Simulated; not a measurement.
# InAs: from a guess to a relaxed structure

Where does this trial cell of InAs go when cell and atoms are let free?

Method: DFT PBE, scalar-relativistic, plane waves, PAW.

## Step 1: Starting point

Symmetry: Pm-3m, No. 221, cubic system. The conventional cell has a = 5.164 Å, b = 5.164 Å, c = 5.164 Å, α = 90.00°, β = 90.00°, γ = 90.00°. Around In (site symmetry 4/mmm) lie 4 As at 2.58 Å. Around As (site symmetry 4/mmm) lie 4 In at 2.58 Å.

As a file:

```xyz
6
Lattice="5.1640 0.0000 0.0000 0.0000 5.1640 0.0000 0.0000 0.0000 5.1640" Properties=species:S:1:pos:R:3 pbc="T T T"
In    0.0000    2.5820    0.0000
In    0.0000    0.0000    2.5820
In    2.5820    0.0000    0.0000
As    2.5820    0.0000    2.5820
As    2.5820    2.5820    0.0000
As    0.0000    2.5820    2.5820
```

A structure generator made this guess: 4-connected net, two elements alternating (Pm-3m, No. 221). Its size is a rough estimate.

## Step 2: The guess as it stands, on a coarse mesh

The input, input.yaml:

```yaml
crystal:
  lattice:
    - [5.164, 0.0, 0.0]
    - [0.0, 5.164, 0.0]
    - [0.0, 0.0, 5.164]
  atoms:
    - { symbol: In, position: [0.0, 0.5, 0.0] }
    - { symbol: In, position: [0.0, 0.0, 0.5] }
    - { symbol: In, position: [0.5, 0.0, 0.0] }
    - { symbol: As, position: [0.5, 0.0, 0.5] }
    - { symbol: As, position: [0.5, 0.5, 0.0] }
    - { symbol: As, position: [0.0, 0.5, 0.5] }
basis:
  ecutwfc: 420
kpoints:
  mp_grid: { grid: [4, 4, 4] }
hamiltonian:
  xc: pbe
scf:
  occupations: { method: gaussian, width: 0.1 }
  lower_state_search: "off"
output:
  forces: true
  stress: true
  eigenvalues: true
```

Started as:

```sh
$ dft run input.yaml --threads 1 --pin off --max-ram 2048MiB --backend cpu --events-out ev --progress --plain --runs-dir out
```

The program printed, shortened:

```text
Warning: RAYON_NUM_THREADS=1 ignored (pool sized by the plan → 1); use --threads N
[...]
Pseudopotentials: kind: paw
Pseudopotential: In, paw, valence charge 13, recommended cutoff 420 eV (normal), In.paw
Pseudopotential: As, paw, valence charge 15, recommended cutoff 420 eV (normal), As.paw
Functional definition: PBE
[...]
Crystal: 6 atoms, lattice volume = 137.708 Å³
Basis set: ecut = 420 eV, 2721 PW (Γ), exchange–correlation on 72×72×72 points (8 copies of the dense FFT grid, shifted against one another)
Bands: 51, of which v1, the nominal top of the filled ones, is band 42 counted from 1 (41 counted from 0)
Symmetry: 48 space group operations
Space group: Pm-3m (ITA 221), of the structure as read, at distance tolerance 5.2e-5 Å
k-points: 10 of 64
[...]
SCF iter   1: F=—  HF=-31358.267193 eV  |F-HF|=—  |Δ(HF+E_count)|=         —  Δρ=3.58e-3  dr2=5.63e-2  ethr=1.77e-3  ⟨swp⟩=7.2  Hψ=2037  notcnv=0  defer=6
[...]
SCF iter   9: F=-31358.250401 eV  HF=-31358.250401 eV  |F-HF|=6.46e-9  |Δ(HF+E_count)|=   1.10e-7  Δρ=2.16e-6  dr2=1.86e-8  ethr=1.19e-10  ⟨swp⟩=9.5  Hψ=1895  notcnv=0
[...]
SCF converged after 9 iterations
Free energy (F): -31358.250401 eV
[...]
E sigma→0 (E₀):  -31358.242691 eV
Entropy (-TS):   -0.015419 eV (-2.570 meV/atom)
Fermi energy:    10.792745 eV
[...]
--- Forces (eV/Å), atoms counted from 1 ---
  atom   1  In     0.00000000     0.00000000     0.00000000
  atom   2  In     0.00000000     0.00000000    -0.00000000
  atom   3  In     0.00000000    -0.00000000     0.00000000
  atom   4  As     0.00000000    -0.00000000     0.00000000
  atom   5  As     0.00000000    -0.00000000    -0.00000000
  atom   6  As     0.00000000     0.00000000     0.00000000
[...]
--- Stress (GPa, compression-positive) ---
       14.592880       0.000000       0.000000
        0.000000      14.592880       0.000000
        0.000000       0.000000      14.592880
  P = ⅓ Tr σ = 14.5929 GPa (145.929 kbar)
--- Band table (eV; the first three rows and the last of 10) ---
[...]
```

Wall time 4.5 s (1 thread of Arm Neoverse V2, shared host); peak memory 0.39 GiB.

From the probe: pressure 14.6 GPa, largest force 0.00 eV/Å, gap on this mesh none (metal). A guess like this is first relaxed loosely on the coarse mesh.

## Step 3: Coarse relaxation

input.yaml: that of step 2 with these lines changed.

```diff
@@ -25 +25,6 @@
   eigenvalues: true
+relax:
+  adjacent_minimum: "off"
+  f_tol: 0.04
+  max_steps: 70
+  cell: { stress_tol: 0.4 }
```

Started as:

```sh
$ dft run input.yaml --threads 1 --pin off --max-ram 2048MiB --backend cpu --events-out ev --progress --plain --runs-dir out
```

The program printed:

```text
Warning: RAYON_NUM_THREADS=1 ignored (pool sized by the plan → 1); use --threads N
Engine: dft, aarch64-unknown-linux-gnu
Pseudopotentials: kind: paw
Pseudopotential: In, paw, valence charge 13, recommended cutoff 420 eV (normal), In.paw
Pseudopotential: As, paw, valence charge 15, recommended cutoff 420 eV (normal), As.paw
Functional definition: PBE
  parameter kappa = 0.804
  parameter beta = 0.06672455060314922
  exchange = pbe_x(kappa = kappa, mu = beta*pi^2/3)
  correlation = pbe_c(beta = beta)
Crystal: 6 atoms, lattice volume = 137.708 Å³
Basis set: ecut = 420 eV, 2721 PW (Γ), exchange–correlation on 72×72×72 points (8 copies of the dense FFT grid, shifted against one another)
Bands: 51, of which v1, the nominal top of the filled ones, is band 42 counted from 1 (41 counted from 0)
Symmetry: 48 space group operations
Space group: Pm-3m (ITA 221), of the structure as read, at distance tolerance 5.2e-5 Å
k-points: 10 of 64
Non-local potential: In, projectors of the file, l = 0: 2, l = 1: 2, l = 2: 2, l = 3: 2
Non-local potential: As, projectors of the file, l = 0: 2, l = 1: 2, l = 2: 3, l = 3: 1
PAW form: soft (Blöchl's): semilocal exchange-correlation on the pseudo side does not see the compensation charge
PAW one-centre angular grid: In, 590 points (default); XC on 64 Gauss nodes
PAW one-centre angular grid: As, 590 points (default); XC on 64 Gauss nodes
Initial density: superposition of atomic densities (neutral atoms: chi_scale 0, normalization atom), corrected by the library's trained network
Initial wavefunctions: pseudopotential atomic-orbital guess
Functional: x = pbe(κ = 0.804, μ = 0.2195149727645171), c = pbe(β = 0.06672455060314922)
SCF iter   1: F=—  HF=-31358.267193 eV  |F-HF|=—  |Δ(HF+E_count)|=         —  Δρ=3.58e-3  dr2=5.63e-2  ethr=1.77e-3  ⟨swp⟩=7.2  Hψ=2037  notcnv=0  defer=6
preconditioner: auto → Kerker (q_TF=auto, 2.513 Å⁻¹)  [metal: Δε(μ)=0.081 eV  Ē_g=13.986 eV  σ=0.100 eV  W_gap=0.43  n_scr=32 (ndim 8)  ℏωp=23.3 eV  f_vac=0.005  D(μ)=1.95/eV (n_scr^D=6)]
SCF iter   2: F=—  HF=-31358.257830 eV  |F-HF|=—  |Δ(HF+E_count)|=   9.36e-3  Δρ=2.26e-3  dr2=2.66e-2  ethr=6.70e-5  ⟨swp⟩=1.0  Hψ=590  notcnv=0  defer=8
SCF iter   3: F=—  HF=-31358.251147 eV  |F-HF|=—  |Δ(HF+E_count)|=   6.68e-3  Δρ=6.95e-4  dr2=1.76e-3  ethr=3.17e-5  ⟨swp⟩=2.4  Hψ=712  notcnv=0  defer=8
SCF iter   4: F=—  HF=-31358.250382 eV  |F-HF|=—  |Δ(HF+E_count)|=   7.65e-4  Δρ=5.25e-4  dr2=6.08e-4  ethr=2.10e-6  ⟨swp⟩=2.0  Hψ=895  notcnv=0  defer=8
SCF iter   5: F=—  HF=-31358.250372 eV  |F-HF|=—  |Δ(HF+E_count)|=   9.51e-6  Δρ=1.95e-4  dr2=2.00e-4  ethr=7.24e-7  ⟨swp⟩=1.0  Hψ=480  notcnv=0  defer=8
SCF iter   6: F=—  HF=-31358.250346 eV  |F-HF|=—  |Δ(HF+E_count)|=   2.58e-5  Δρ=7.17e-5  dr2=8.60e-6  ethr=2.38e-7  ⟨swp⟩=2.0  Hψ=595  notcnv=0  defer=8
SCF iter   7: F=—  HF=-31358.250400 eV  |F-HF|=—  |Δ(HF+E_count)|=   5.34e-5  Δρ=2.17e-5  dr2=1.12e-6  ethr=1.02e-8  ⟨swp⟩=2.0  Hψ=898  notcnv=0  defer=8
SCF iter   8: F=—  HF=-31358.250400 eV  |F-HF|=—  |Δ(HF+E_count)|=   7.52e-7  Δρ=7.20e-6  dr2=1.37e-7  ethr=1.34e-9  ⟨swp⟩=2.0  Hψ=900  notcnv=0  defer=8
SCF iter   9: F=-31358.250401 eV  HF=-31358.250401 eV  |F-HF|=6.50e-9  |Δ(HF+E_count)|=   1.10e-7  Δρ=2.16e-6  dr2=1.86e-8  ethr=1.19e-10  ⟨swp⟩=9.5  Hψ=1902  notcnv=0
SCF 1 converged in 9 iterations: F = -31358.250401 eV  dr2 = 1.86e-8
relax step   1: F+E_penalty+E_count = -31358.25040053 eV  Δ(F+E_penalty+E_count) = +0.000e0 eV  max|allowed force component| = 2.170e-28 eV/Å  Δτ_max = 0.0000 Å  P = +14.593 GPa  Ω = 137.708 Å³  (9 SCF iters, dr2 threshold 1.00e-7 eV, accepted)
Crystal: 6 atoms, lattice volume = 158.845 Å³
Basis set: ecut = 420 eV, 3071 PW (Γ), exchange–correlation on 72×72×72 points (8 copies of the dense FFT grid, shifted against one another)
Initial density: handed on by an earlier stage of this run
Initial wavefunctions: those handed on with the density
iter 1 solved again at ethr=5.87e-5 eV; its pass at ethr=3.10e-3 eV (dr2=4.93e-2 eV) is discarded
SCF iter   1: F=—  HF=-31359.347031 eV  |F-HF|=—  |Δ(HF+E_count)|=         —  Δρ=3.98e-3  dr2=4.97e-2  ethr=5.87e-5  ⟨swp⟩=2.0  Hψ=2935  notcnv=0
preconditioner: auto → LDOS  [metal: Δε(μ)=0.040 eV  Ē_g=13.463 eV  σ=0.100 eV  W_gap=0.22  n_scr=32 (ndim 8)  ℏωp=21.7 eV  f_vac=0.014  D(μ)=6.38/eV (n_scr^D=56)  β→1.0]
SCF iter   2: F=—  HF=-31359.338740 eV  |F-HF|=—  |Δ(HF+E_count)|=   8.29e-3  Δρ=1.13e-3  dr2=4.07e-3  ethr=5.87e-5  ⟨swp⟩=2.0  Hψ=577  notcnv=0
SCF iter   3: F=—  HF=-31359.338780 eV  |F-HF|=—  |Δ(HF+E_count)|=   3.95e-5  Δρ=4.74e-4  dr2=7.02e-4  ethr=4.85e-6  ⟨swp⟩=2.0  Hψ=919  notcnv=0
SCF iter   4: F=—  HF=-31359.338325 eV  |F-HF|=—  |Δ(HF+E_count)|=   4.54e-4  Δρ=1.33e-4  dr2=2.29e-5  ethr=8.35e-7  ⟨swp⟩=2.0  Hψ=931  notcnv=0
SCF iter   5: F=—  HF=-31359.338323 eV  |F-HF|=—  |Δ(HF+E_count)|=   2.29e-6  Δρ=3.88e-5  dr2=3.24e-6  ethr=2.72e-8  ⟨swp⟩=2.0  Hψ=931  notcnv=0
SCF iter   6: F=-31359.338324 eV  HF=-31359.338324 eV  |F-HF|=4.02e-8  |Δ(HF+E_count)|=   1.18e-6  Δρ=1.34e-5  dr2=2.33e-7  ethr=7.14e-10  ⟨swp⟩=8.5  Hψ=2380  notcnv=0
SCF 2 converged in 6 iterations: F = -31359.338324 eV  dr2 = 2.33e-7
relax step   2: F+E_penalty+E_count = -31359.33832429 eV  Δ(F+E_penalty+E_count) = -1.088e0 eV  max|allowed force component| = 9.258e-30 eV/Å  Δτ_max = 0.0000 Å  P = +3.361 GPa  Ω = 158.845 Å³  energy of the carried Pulay correction = -5.917e-3 eV  (6 SCF iters, dr2 threshold 6.00e-7 eV, accepted)
Crystal: 6 atoms, lattice volume = 166.479 Å³
Basis set: ecut = 420 eV, 3239 PW (Γ), exchange–correlation on 72×72×72 points (8 copies of the dense FFT grid, shifted against one another)
iter 1 solved again at ethr=5.55e-6 eV; its pass at ethr=3.10e-3 eV (dr2=4.66e-3 eV) is discarded
SCF iter   1: F=—  HF=-31359.437719 eV  |F-HF|=—  |Δ(HF+E_count)|=         —  Δρ=1.17e-3  dr2=4.47e-3  ethr=5.55e-6  ⟨swp⟩=2.0  Hψ=2782  notcnv=0
preconditioner: auto → LDOS  [metal: Δε(μ)=0.086 eV  Ē_g=13.261 eV  σ=0.100 eV  W_gap=0.46  n_scr=32 (ndim 8)  ℏωp=21.1 eV  f_vac=0.014  D(μ)=7.46/eV (n_scr^D=80)  β→1.0]
SCF iter   2: F=—  HF=-31359.437002 eV  |F-HF|=—  |Δ(HF+E_count)|=   7.17e-4  Δρ=3.27e-4  dr2=4.41e-4  ethr=5.32e-6  ⟨swp⟩=2.0  Hψ=563  notcnv=0
SCF iter   3: F=—  HF=-31359.436943 eV  |F-HF|=—  |Δ(HF+E_count)|=   5.94e-5  Δρ=8.21e-5  dr2=2.40e-5  ethr=5.25e-7  ⟨swp⟩=2.1  Hψ=928  notcnv=0
SCF iter   4: F=—  HF=-31359.436937 eV  |F-HF|=—  |Δ(HF+E_count)|=   5.32e-6  Δρ=4.05e-5  dr2=1.67e-6  ethr=2.86e-8  ⟨swp⟩=2.0  Hψ=934  notcnv=0
SCF iter   5: F=-31359.436932 eV  HF=-31359.436932 eV  |F-HF|=5.94e-8  |Δ(HF+E_count)|=   4.85e-6  Δρ=9.70e-6  dr2=1.79e-7  ethr=7.14e-10  ⟨swp⟩=8.6  Hψ=2704  notcnv=0
SCF 3 converged in 5 iterations: F = -31359.436932 eV  dr2 = 1.79e-7
relax step   3: F+E_penalty+E_count = -31359.43693242 eV  Δ(F+E_penalty+E_count) = -9.861e-2 eV  max|allowed force component| = 2.089e-29 eV/Å  Δτ_max = 0.0000 Å  P = +0.970 GPa  Ω = 166.479 Å³  energy of the carried Pulay correction = -7.853e-3 eV  (5 SCF iters, dr2 threshold 6.00e-7 eV, accepted)
Crystal: 6 atoms, lattice volume = 170.472 Å³
Basis set: ecut = 420 eV, 3287 PW (Γ), exchange–correlation on 72×72×72 points (8 copies of the dense FFT grid, shifted against one another)
iter 1 solved again at ethr=1.07e-6 eV; its pass at ethr=3.10e-3 eV (dr2=8.99e-4 eV) is discarded
SCF iter   1: F=—  HF=-31359.447446 eV  |F-HF|=—  |Δ(HF+E_count)|=         —  Δρ=5.66e-4  dr2=8.75e-4  ethr=1.07e-6  ⟨swp⟩=2.0  Hψ=2780  notcnv=0
preconditioner: auto → LDOS  [metal: Δε(μ)=0.078 eV  Ē_g=13.168 eV  σ=0.100 eV  W_gap=0.41  n_scr=32 (ndim 8)  ℏωp=20.9 eV  f_vac=0.015  D(μ)=8.08/eV (n_scr^D=80)  β→1.0]
SCF iter   2: F=—  HF=-31359.447336 eV  |F-HF|=—  |Δ(HF+E_count)|=   1.09e-4  Δρ=1.53e-4  dr2=8.79e-5  ethr=1.04e-6  ⟨swp⟩=2.1  Hψ=598  notcnv=0
SCF iter   3: F=—  HF=-31359.447318 eV  |F-HF|=—  |Δ(HF+E_count)|=   1.84e-5  Δρ=6.75e-5  dr2=1.23e-5  ethr=1.05e-7  ⟨swp⟩=2.1  Hψ=925  notcnv=0
SCF iter   4: F=—  HF=-31359.447304 eV  |F-HF|=—  |Δ(HF+E_count)|=   1.38e-5  Δρ=2.51e-5  dr2=1.01e-6  ethr=1.46e-8  ⟨swp⟩=2.0  Hψ=930  notcnv=0
SCF iter   5: F=-31359.447304 eV  HF=-31359.447304 eV  |F-HF|=2.91e-8  |Δ(HF+E_count)|=   2.35e-7  Δρ=6.61e-6  dr2=1.14e-7  ethr=7.14e-10  ⟨swp⟩=6.9  Hψ=2221  notcnv=0
SCF 4 converged in 5 iterations: F = -31359.447304 eV  dr2 = 1.14e-7
relax step   4: F+E_penalty+E_count = -31359.44730425 eV  Δ(F+E_penalty+E_count) = -1.037e-2 eV  max|allowed force component| = 8.527e-30 eV/Å  Δτ_max = 0.0000 Å  P = -0.033 GPa  Ω = 170.472 Å³  energy of the carried Pulay correction = -8.828e-3 eV  (5 SCF iters, dr2 threshold 6.00e-7 eV, accepted)
Basis set: ecut = 420 eV, 3287 PW (Γ), exchange–correlation on 80×80×80 points (8 copies of the dense FFT grid, shifted against one another)
Initial wavefunctions: pseudopotential atomic-orbital guess (no wavefunctions were taken with the density)
iter 1 solved again at ethr=1.84e-7 eV; its pass at ethr=3.10e-3 eV (dr2=1.55e-4 eV) is discarded
SCF iter   1: F=—  HF=-31359.456093 eV  |F-HF|=—  |Δ(HF+E_count)|=         —  Δρ=2.29e-4  dr2=1.24e-5  ethr=1.84e-7  ⟨swp⟩=2.4  Hψ=2998  notcnv=0
preconditioner: auto → LDOS  [metal: Δε(μ)=0.079 eV  Ē_g=13.162 eV  σ=0.100 eV  W_gap=0.42  n_scr=32 (ndim 8)  ℏωp=20.9 eV  f_vac=0.017  D(μ)=7.98/eV (n_scr^D=80)  β→1.0]
SCF iter   2: F=—  HF=-31359.456345 eV  |F-HF|=—  |Δ(HF+E_count)|=   2.52e-4  Δρ=6.88e-5  dr2=5.56e-6  ethr=1.48e-8  ⟨swp⟩=2.0  Hψ=781  notcnv=0
SCF iter   3: F=—  HF=-31359.456333 eV  |F-HF|=—  |Δ(HF+E_count)|=   1.21e-5  Δρ=1.62e-5  dr2=2.15e-7  ethr=6.62e-9  ⟨swp⟩=2.1  Hψ=766  notcnv=0
SCF iter   4: F=—  HF=-31359.456333 eV  |F-HF|=—  |Δ(HF+E_count)|=   2.24e-7  Δρ=2.51e-6  dr2=7.17e-9  ethr=2.56e-10  ⟨swp⟩=2.0  Hψ=797  notcnv=0
SCF iter   5: F=—  HF=-31359.456333 eV  |F-HF|=—  |Δ(HF+E_count)|=   8.50e-9  Δρ=1.03e-6  dr2=3.63e-9  ethr=4.57e-12  ⟨swp⟩=5.8  Hψ=1991  notcnv=0
SCF iter   6: F=-31359.456333 eV  HF=-31359.456333 eV  |F-HF|=7.28e-12  |Δ(HF+E_count)|=   1.96e-9  Δρ=4.02e-7  dr2=2.83e-10  ethr=4.32e-12  ⟨swp⟩=4.0  Hψ=1688  notcnv=0
SCF 5 converged in 6 iterations: F = -31359.456333 eV  dr2 = 2.83e-10
relax step   5: F+E_penalty+E_count = -31359.45633320 eV  Δ(F+E_penalty+E_count) = -9.029e-3 eV  max|allowed force component| = 2.245e-29 eV/Å  Δτ_max = 0.0000 Å  P = +0.004 GPa  Ω = 170.472 Å³  stress off target by 3.97e-3 GPa  SCF on the basis re-selected at this cell (its energy is not comparable with the rows above)  (6 SCF iters)
basis re-selected at this cell: Δ(F+E_penalty+E_count) = -9.029e-3 eV, ΔP = +0.037 GPa vs the last step (what re-selecting the basis moved, of the pressure what is left beyond the Pulay correction that the steps carried, after the strain that the cell walked since its last selection, with what the two solves' SCF thresholds leave and, on support functions, any second-order correction that the steps lacked; it is no measure of the basis error at this ecutwfc). The dense FFT grid was sized anew with the basis: this SCF ran on 40×40×40 points, the steps before it on 36×36×36, so part of this shift can come from that change (see relax.cell in the input reference). This SCF's stress stands 3.97e-3 GPa from its target on what of the cell is left free (relax.cell.stress_tol is 4.00e-1 GPa) and its largest allowed force component is 2.24e-29 eV/Å (relax.f_tol is 4.00e-2 eV/Å): within both
SCF converged after 6 iterations
Free energy (F): -31359.456333 eV
Harris-Foulkes:  -31359.456333 eV  (|F-HF|=7.28e-12)
Internal energy: -31359.416409 eV  (E = F + TS)
E sigma→0 (E₀):  -31359.436371 eV
Entropy (-TS):   -0.039924 eV (-6.654 meV/atom)
Fermi energy:    7.762902 eV
--- Per-component energies (eV) ---
  E_band       = -969.348595
  E_kinetic    = 1029.217595
  E_local      = -9606.215566  (includes V_loc(G=0)·N_el)
  E_nonlocal   = -912.816481
  E_hartree    = 4627.936463
  E_xc         = -880.855171
  E_vxc        = -531.455823  (∫ρ·V_xc dr)
  E_paw        = -17964.033215  (= ΣΔE_a)
  E_vpaw       = -203.951921  (= ΣTr[D̂ρ^β])
  E_aug_tail   = 0.000098  (compensation charges beyond the density's cutoff)
  E_ewald      = -7652.650132
  E_smearing   = -0.039924  (= −TS)
  E_closure    = -0.000000  (closes the sum)
  Σ components = -31359.456333   (vs F -31359.456333, Δ=0.00e0)
--- Forces (eV/Å), atoms counted from 1 ---
  atom   1  In     0.00000000    -0.00000000    -0.00000000
  atom   2  In     0.00000000    -0.00000000    -0.00000000
  atom   3  In     0.00000000     0.00000000     0.00000000
  atom   4  As     0.00000000     0.00000000     0.00000000
  atom   5  As    -0.00000000     0.00000000     0.00000000
  atom   6  As     0.00000000    -0.00000000    -0.00000000
  max |Σ_I F_I| component: 2.94e-29 eV/Å
--- Stress (GPa, compression-positive) ---
        0.003966       0.000000      -0.000000
        0.000000       0.003966       0.000000
       -0.000000       0.000000       0.003966
  P = ⅓ Tr σ = 0.0040 GPa (0.040 kbar)
--- Band table (eV; the first three rows and the last of 10) ---
  k-point 0: bands = ["-27.8568", "-27.8568", "-27.8555", "-27.8459", "-27.8459", "-27.8459", "-27.8238", "-27.8238", "-27.8238", "-27.8215", "-27.8215", "-27.8215", "-27.8192", "-27.8183", "-27.8183", "-7.0919", "-7.0919", "-7.0154", "-6.8824", "-6.8824", "-6.8824", "-6.8384", "-6.8384", "-6.7981", "-6.7562", "-6.7562", "-6.7562", "-6.7541", "-6.7541", "-6.7541", "-3.9820", "-2.0200", "-2.0200", "3.5910", "3.5910", "3.5910", "4.4892", "5.2204", "5.2204", "5.2381", "5.2381", "5.2381", "7.9105", "7.9105", "7.9105", "11.0774", "11.0774", "11.0774", "12.4979", "12.4979", "12.4979"]
  k-point 1: bands = ["-27.8566", "-27.8566", "-27.8556", "-27.8459", "-27.8459", "-27.8459", "-27.8238", "-27.8235", "-27.8235", "-27.8218", "-27.8218", "-27.8215", "-27.8190", "-27.8184", "-27.8182", "-7.0785", "-7.0459", "-6.9842", "-6.8811", "-6.8652", "-6.8652", "-6.8548", "-6.8419", "-6.8173", "-6.7745", "-6.7745", "-6.7577", "-6.7577", "-6.7574", "-6.7541", "-3.8042", "-2.3942", "-2.0321", "2.9386", "3.4955", "3.8310", "3.8310", "4.9989", "5.0407", "5.0407", "6.0331", "7.7322", "7.7322", "7.8839", "8.0683", "10.3951", "10.3951", "10.4601", "12.7605", "13.6002", "13.7487"]
  k-point 2: bands = ["-27.8565", "-27.8564", "-27.8556", "-27.8459", "-27.8459", "-27.8459", "-27.8238", "-27.8227", "-27.8227", "-27.8226", "-27.8226", "-27.8215", "-27.8188", "-27.8186", "-27.8182", "-7.0707", "-6.9828", "-6.9133", "-6.9051", "-6.8798", "-6.8686", "-6.8300", "-6.8244", "-6.8244", "-6.8185", "-6.8185", "-6.7592", "-6.7592", "-6.7587", "-6.7541", "-3.4460", "-2.9412", "-2.0449", "2.6898", "2.8913", "4.4208", "4.4208", "4.4611", "4.4611", "4.9824", "6.6858", "7.6570", "7.6570", "9.2655", "9.8943", "9.8943", "10.2067", "10.5399", "11.4016", "12.3182", "13.4940"]
  k-point 9: bands = ["-27.8558", "-27.8558", "-27.8558", "-27.8463", "-27.8457", "-27.8457", "-27.8228", "-27.8228", "-27.8228", "-27.8224", "-27.8224", "-27.8224", "-27.8183", "-27.8183", "-27.8183", "-6.9271", "-6.9271", "-6.9271", "-6.8794", "-6.8794", "-6.8794", "-6.8387", "-6.8387", "-6.8387", "-6.8048", "-6.7784", "-6.7784", "-6.7784", "-6.7454", "-6.7454", "-2.8205", "-2.8205", "-2.8205", "1.3336", "1.3336", "1.3336", "4.7877", "5.5156", "7.9479", "7.9479", "7.9479", "8.6471", "8.6471", "10.9036", "10.9036", "10.9036", "11.2550", "11.2550", "11.2550", "11.6641", "11.6641"]
--- Relaxed structure (4 steps of the walk, 4 accepted, 1 SCFs on fresh bases) ---
  F+E_penalty+E_count = -31359.45633320 eV   max|allowed force component| = 2.245e-29 eV/Å   (the final SCF, on the basis selected at the relaxed cell)
  cell:  # Å, volume = 170.4718 Å³
    - [5.544778555970857, -1.925929944387236e-33, -2.439511262890499e-33]
    - [-1.925929944387236e-33, 5.544778555970857, 0.0]
    - [-2.439511262890499e-33, 0.0, 5.544778555970857]
  atoms:
    - { symbol: In, position: [3.0250642469254847e-34, 0.5, -1.326055560297531e-34] }
    - { symbol: In, position: [-4.931269114858684e-34, 1.3094798657942253e-33, 0.5] }
    - { symbol: In, position: [0.5, 1.1602986152561093e-34, 6.630277801488786e-35] }
    - { symbol: As, position: [0.5, -1.276328476786288e-33, 0.5] }
    - { symbol: As, position: [0.5, 0.5, 1.6575694503682365e-35] }
    - { symbol: As, position: [2.0926814310942377e-33, 0.5, 0.5] }
```

It took 22 s on 1 thread of Arm Neoverse V2, shared host; peak memory 0.43 GiB.

Relaxation path:

```
step  E - E(step 1) (eV/cell)  largest force component (eV/Å)  pressure (GPa)  volume (Å³)
   1                   0.0000                          0.0000           14.59       137.71
   2                  -1.0879                          0.0000            3.36       158.85
   3                  -1.1865                          0.0000            0.97       166.48
   4                  -1.1969                          0.0000           -0.03       170.47
   5                  -1.2059                          0.0000            0.00       170.47
```

Step 1 is the start. Step 5 repeats the geometry before it on a plane-wave basis chosen anew for that cell, so its energy need not be comparable with the rows above.

|  | before | after | change |
| --- | --- | --- | --- |
| a (Å) | 5.164 | 5.545 | +7.4 % |
| b (Å) | 5.164 | 5.545 | +7.4 % |
| c (Å) | 5.164 | 5.545 | +7.4 % |
| volume (Å³/atom) | 22.95 | 28.41 | +23.8 % |
| shortest distance (Å) | 2.582 | 2.772 | +7.4 % |
| space group (0.01 Å) | Pm-3m | Pm-3m | same |

Forces and stress were held to the start's 48 operations: a distortion of lower symmetry was not tested.

[end of part 1 of 2]
